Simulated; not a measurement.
# W: response to strain

W is deformed so: zz strain of -1 %. What stress and forces result, by LAPW, PAW and all-electron datasets made for the crystal?

Program: an electronic-structure code. Level of theory: DFT PBEsol, scalar-relativistic. These are calculated values, not measurements.

## 1. The structure to begin with

Symmetry: Fm-3m, No. 225, cubic system. The conventional cell has a = 4.060 Å, b = 4.060 Å, c = 4.060 Å, α = 90.00°, β = 90.00°, γ = 90.00°. W (site symmetry m-3m) has 12 W at 2.87 Å as nearest neighbours.

As a file:

```cif
data_structure
_symmetry_space_group_name_H-M 'Fm-3m'
_symmetry_Int_Tables_number 225
_cell_length_a 4.0600
_cell_length_b 4.0600
_cell_length_c 4.0600
_cell_angle_alpha 90.000
_cell_angle_beta 90.000
_cell_angle_gamma 90.000
_cell_volume 66.92
loop_
_atom_site_label
_atom_site_type_symbol
_atom_site_symmetry_multiplicity
_atom_site_Wyckoff_symbol
_atom_site_fract_x
_atom_site_fract_y
_atom_site_fract_z
_atom_site_occupancy
W1 W 4 a 0.00000 0.00000 0.00000 1
```

The file gives the conventional cell by its symmetry; the runs use the cell typed in the input.

## 2. The deformed structure

Space group Fm-3m before, I4/mmm after.

## 3. LAPW, all electrons

Input file input.yaml:

```yaml
crystal:
  lattice:
    - [0.0, 2.03, 2.0097]
    - [2.03, 0.0, 2.0097]
    - [2.03, 2.03, 0.0]
  atoms:
    - { symbol: W, position: [0.0, 0.0, 0.0] }
kpoints:
  mp_grid: { grid: [14, 14, 14] }
  band_path:
    path:
      - [0.0, 0.0, 0.0]
      - [0.0, 0.5, 0.5]
      - [0.25, 0.75, 0.5]
      - [0.0, 0.5, 0.0]
      - [0.0, 0.0, 0.0]
      - [0.5, 0.5, 0.0]
      - [0.3775380063, 0.6224619937, 0.0]
      - [-0.3775380063, 0.3775380063, 0.0]
      - [0.0, 0.0, 0.0]
    npoints: 5
scf:
  occupations: { method: fermi_dirac, width: 0.05 }
hamiltonian:
  xc: pbesol
  pseudopotentials: { kind: all_electron, lapw: { basis_error: 0.001 } }
output:
  forces: true
  stress: true
  eigenvalues: true
```

Started as:

```console
$ dft run input.yaml --threads 1 --pin off --max-ram 3072MiB --backend cpu --events-out ev --progress --plain --runs-dir out
```

Log, shortened:

```text
LAPW: plane waves up to 8.202 Å⁻¹, error target 1.0e-3 eV per atom; small_component_spin mean_spin; W in spheres of 1.428 Å, 38 of its electrons in bands, Dirac shells []
[...]
Pseudopotentials: kind: all_electron
Pseudopotential: W, LAPW, valence charge 38, Koelling and Harmon's equation, gaussian nucleus
Functional definition: PBEsol
[...]
Crystal: 1 atoms, lattice volume = 16.564 Å³
Basis set: ecut = 256.3154937482859 eV, 169 PW (Γ), exchange–correlation at level 2
Bands: 23, of which v1, the nominal top of the filled ones, is band 19 counted from 1 (18 counted from 0)
Symmetry: 16 space group operations
Space group: I4/mmm (ITA 139), of the structure as read, at distance tolerance 2.5e-5 Å
k-points: 244 of 2744
[...]
SCF iter   1: F=—  HF=-439073.697901 eV  |F-HF|=—  |Δ(HF+E_count)|=         —  Δρ=3.11e-2  dr2=8.47e-2  ethr=2.21e-4  ⟨swp⟩=2.9  Hψ=35553  notcnv=0
[...]
the basis was enlarged: its passes take 621.2 KiB over the memory plan, 1 of 1 planned eigensolver slots
[...]
SCF iter   8: F=-439073.478422 eV  HF=-439073.478422 eV  |F-HF|=2.50e-8  |Δ(HF+E_count)|=   2.93e-7  Δρ=2.13e-5  dr2=6.59e-8  ethr=3.98e-9  ⟨swp⟩=2.0  Hψ=16642  notcnv=0
[...]
NSCF: frozen V_eff on 41 k-points
SCF converged after 8 iterations
Free energy (F): -439073.478422 eV
[...]
E sigma→0 (E₀):  -439073.473224 eV
Entropy (-TS):   -0.010394 eV (-10.394 meV/atom)
Fermi energy:    27.126412 eV
[...]
--- Forces (eV/Å), atoms counted from 1 ---
  atom   1  W     -0.00000000    -0.00000000    -0.00000000
[...]
--- Stress (GPa, compression-positive) ---
       -8.879114       0.000000       0.000000
        0.000000      -8.879114      -0.000000
        0.000000      -0.000000     -12.150393
  P = ⅓ Tr σ = -9.9695 GPa (-99.695 kbar)
--- Band table (eV; the first three rows and the last of 244) ---
  k-point 0: bands = ["-205.2780", "-205.2767", "-205.2574", "-205.2531", "-205.2531", "-46.4349", "-10.1152", "-10.1152", "-10.1050", "-0.6446", "-0.6446", "-0.6438", "-0.6293", "-0.5966", "-0.5966", "-0.5919", "18.1977", "26.5461", "26.5461", "26.6732", "29.5677", "29.7614", "39.9314"]
[...]
```

Run time: 27 s. Hardware: 1 thread of Arm Neoverse V2, shared host; peak memory 0.44 GiB.

This run gives: pressure -9.97 GPa; no gap.

## 4. PAW on the default files

Input file input.yaml:

```yaml
crystal:
  lattice:
    - [0.0, 2.03, 2.0097]
    - [2.03, 0.0, 2.0097]
    - [2.03, 2.03, 0.0]
  atoms:
    - { symbol: W, position: [0.0, 0.0, 0.0] }
kpoints:
  mp_grid: { grid: [14, 14, 14] }
scf:
  occupations: { method: fermi_dirac, width: 0.05 }
hamiltonian:
  xc: pbesol
  pseudopotentials: { kind: paw }
output:
  forces: true
  stress: true
  eigenvalues: true
  efg: { contact_densities: true }
  write_density: true
  write_potential: true
  elf: true
  volumetric_format: npy
```

Started as:

```console
$ dft run input.yaml --threads 1 --pin off --max-ram 3072MiB --backend cpu --events-out ev --progress --plain --runs-dir out
```

Log, shortened:

```text
W: output.efg is read without spin–orbit coupling, which moves field gradients at and beside such atoms by some per cent and up to a factor of two; PAW files take it under magnetization.noncollinear and magnetization.spin_orbit
[...]
Pseudopotentials: kind: paw
Pseudopotential: W, paw, valence charge 14, recommended cutoff 420 eV (normal)
[... 1 set-up line as earlier in the session ...]
[...]
Crystal: 1 atoms, lattice volume = 16.564 Å³
Basis set: ecut = 420 eV, 331 PW (Γ), exchange–correlation on 40×40×40 points (8 copies of the dense FFT grid, shifted against one another)
Bands: 11, of which v1, the nominal top of the filled ones, is band 7 counted from 1 (6 counted from 0)
[... 2 set-up lines as earlier in the session ...]
k-points: 244 of 2744
[...]
SCF converged after 6 iterations
Free energy (F): -10256.058306 eV
[...]
E sigma→0 (E₀):  -10256.053110 eV
Entropy (-TS):   -0.010392 eV (-10.392 meV/atom)
Fermi energy:    20.871472 eV
[...]
--- Forces (eV/Å), atoms counted from 1 ---
  atom   1  W      0.00000000    -0.00000000    -0.00000000
[...]
--- Stress (GPa, compression-positive) ---
       -8.975105       0.000000       0.000000
        0.000000      -8.975105       0.000000
        0.000000       0.000000     -12.243585
  P = ⅓ Tr σ = -10.0646 GPa (-100.646 kbar)
--- PAW observables at the nuclei: V_zz in 10²¹ V/m², potentials from the cell's mean, atoms counted from 1 ---
  atom   1  W  V_zz =    +0.468309   η = 0.0000   by run symmetry: allowed
            electrostatic potential = -14820.075487 V   contact ρ = 8810986.222071 e/Å³
--- Band table (eV; the first three rows and the last of 244) ---
  k-point 0: bands = ["-52.6919", "-16.3664", "-16.3664", "-16.3561", "11.9447", "20.2914", "20.2914", "20.4185", "23.3124", "23.5059", "33.6951"]
[...]
```

Run time: 4.2 s. Hardware: 1 thread of Arm Neoverse V2, shared host; peak memory 0.38 GiB.

In short: pressure -10.06 GPa; no gap; Vzz W 0.47 (η = 0.00) (10²¹ V/m²).

The fields are shown in the conventional cell of this run's space group, carried over from its grid by interpolation.

Density in a lattice plane of the grid's cell (edges 2.87 and 4.02 Å, at 0.000 of the third edge), which holds W.

Ten even steps from ' ' (0.19 e/Å³) to '@' (5.21 e/Å³):
```
%%@@@@%%++::..          ..::++%%@@@@
@@@@%%**==::              ::==**%%@@
****++--::..              ..::--++**
--::::..                      ..::::
                                    
                                    
                                    
                                    
                                    
                                    
                                    
                                    
                                    
                                    
                                    
--::::..                      ..::::
****++--::..              ..::--++**
@@@@%%**==::              ::==**%%@@
%%@@@@%%++::..          ..::++%%@@@@
**%%@@@@**--..          ..--**@@@@%%
```
Columns run along the first of these edges and rows up along the second, over one cell in 18 and 20 even steps from the bottom left corner. Atoms in the plane (fractional): W at (0.00, 0.00).

ELF in the same plane.

Ten even steps from ' ' (0.00) to '@' (0.69):
```
::--##@@@@##==--==++==--==##@@@@##--
##%%@@@@%%++====++**++====++%%@@@@%%
@@@@@@%%**======******======**%%@@@@
****++========**######**========++**
----------==**####%%####**==--------
::::----==++**##########**++==----::
--====++++******************++++====
==++++++++******************++++++++
++++++++++++++++++++++++++++++++++++
++++++++++++++++++++++++++++++++++++
++++++++++++++++++++++++++++++++++++
==++++++++******************++++++++
--====++++******************++++====
::::----==++**##########**++==----::
----------==**####%%####**==--------
****++========**######**========++**
@@@@@@%%**======******======**%%@@@@
##%%@@@@%%++====++**++====++%%@@@@%%
::--##@@@@##==--==++==--==##@@@@##--
  ..++@@@@##==--==++==--==##@@@@++..
```
Columns run along the first of these edges and rows up along the second, over one cell in 18 and 20 even steps from the bottom left corner. Atoms in the plane (fractional): W at (0.00, 0.00).

Both are smooth fields of the valence electrons: close to the nuclei they are not physical.

The highest ELF values outside the cores: 0.56 between the atoms, 1.7 Å from W.

## 5. All-electron PAW on datasets made for the crystal

input.yaml: that of step 4 with these lines changed.

```diff
@@ -13,3 +13,3 @@
   xc: pbesol
-  pseudopotentials: { kind: paw }
+  pseudopotentials: { kind: all_electron, datasets: crystal }
 output:
@@ -19,5 +19 @@
   efg: { contact_densities: true }
-  write_density: true
-  write_potential: true
-  elf: true
-  volumetric_format: npy
```

Started as:

```console
$ dft run input.yaml --threads 1 --pin off --max-ram 3072MiB --backend cpu --events-out ev --progress --plain --runs-dir out
```

Log, shortened:

```text
[...]
W: output.efg is read without spin–orbit coupling, which moves field gradients at and beside such atoms by some per cent and up to a factor of two; PAW files take it under magnetization.noncollinear and magnetization.spin_orbit
[...]
[... 1 set-up line as earlier in the session ...]
Pseudopotential: W, paw, valence charge 28, recommended cutoff 300 eV (normal), Koelling and Harmon's equation, gaussian nucleus
[... 1 set-up line as earlier in the session ...]
[...]
Crystal: 1 atoms, lattice volume = 16.564 Å³
Basis set: ecut = 300 eV, 181 PW (Γ), exchange–correlation on 36×36×36 points (8 copies of the dense FFT grid, shifted against one another)
Bands: 7, of which v1, the nominal top of the filled ones, is band 3 counted from 1 (2 counted from 0)
[... 2 set-up lines as earlier in the session ...]
k-points: 244 of 2744
[...]
Fermi energy:    27.126399 eV
[...]
  The terms above E_closure are by the made datasets' own strengths, without shells solved beside the bands.
--- Forces (eV/Å), atoms counted from 1 ---
  atom   1  W     -0.00000000     0.00000000    -0.00000000
[...]
--- Stress (GPa, compression-positive) ---
       -8.878991       0.000000       0.000000
        0.000000      -8.878991       0.000000
        0.000000       0.000000     -12.152097
  P = ⅓ Tr σ = -9.9700 GPa (-99.700 kbar)
  It holds what live shells' own plane waves past their cutoff add
--- PAW observables at the nuclei: V_zz in 10²¹ V/m², potentials from the cell's mean, atoms counted from 1 ---
  atom   1  W  V_zz =    +0.436901   η = 0.0000   by run symmetry: allowed
            electrostatic potential = -14817.271833 V   contact ρ = 8806516.364495 e/Å³
--- Band table (eV; the first three rows and the last of 244) ---
  k-point 0: bands = ["18.1977", "26.5460", "26.5460", "26.6732", "29.5678"]
[...]
```

Run time: 9.4 s. Hardware: 1 thread of Arm Neoverse V2, shared host; peak memory 0.45 GiB.

In short: pressure -9.97 GPa; no gap; Vzz W 0.44 (η = 0.00) (10²¹ V/m²).

## 6. Side by side

Stress (GPa, compression positive):

| method | xx | yy | zz | yz | xz | xy |
| --- | --- | --- | --- | --- | --- | --- |
| LAPW | -8.88 | -8.88 | -12.15 | 0.00 | 0.00 | 0.00 |
| PAW | -8.98 | -8.98 | -12.24 | 0.00 | 0.00 | 0.00 |
| crystal datasets | -8.88 | -8.88 | -12.15 | 0.00 | 0.00 | 0.00 |

| method | pressure (GPa) | Vzz W (10²¹ V/m²) | SCF cycles, all passes |
| --- | --- | --- | --- |
| LAPW | -9.97 | – | 8 |
| PAW | -10.06 | 0.47 | 6 |
| crystal datasets | -9.97 | 0.44 | 7 |

## 7. Results

| quantity | value |
| --- | --- |
| pressure | LAPW -9.97, PAW -10.06, crystal datasets -9.97 GPa |
| largest shear or deviatoric stress (LAPW) | 2.18 GPa |

**Reading.** The largest part of the stress beyond the pressure is 2.18 GPa in size, in the zz component. No run of the undeformed cell stands beside it, so the pressure holds what the given cell had before the change. PAW: stress within 0.10 GPa of LAPW. Crystal datasets: stress within 0.01 GPa of LAPW. Spin-orbit coupling is left out, though the cell holds W; in elements this heavy it can shift bands and gaps by tenths of an eV.
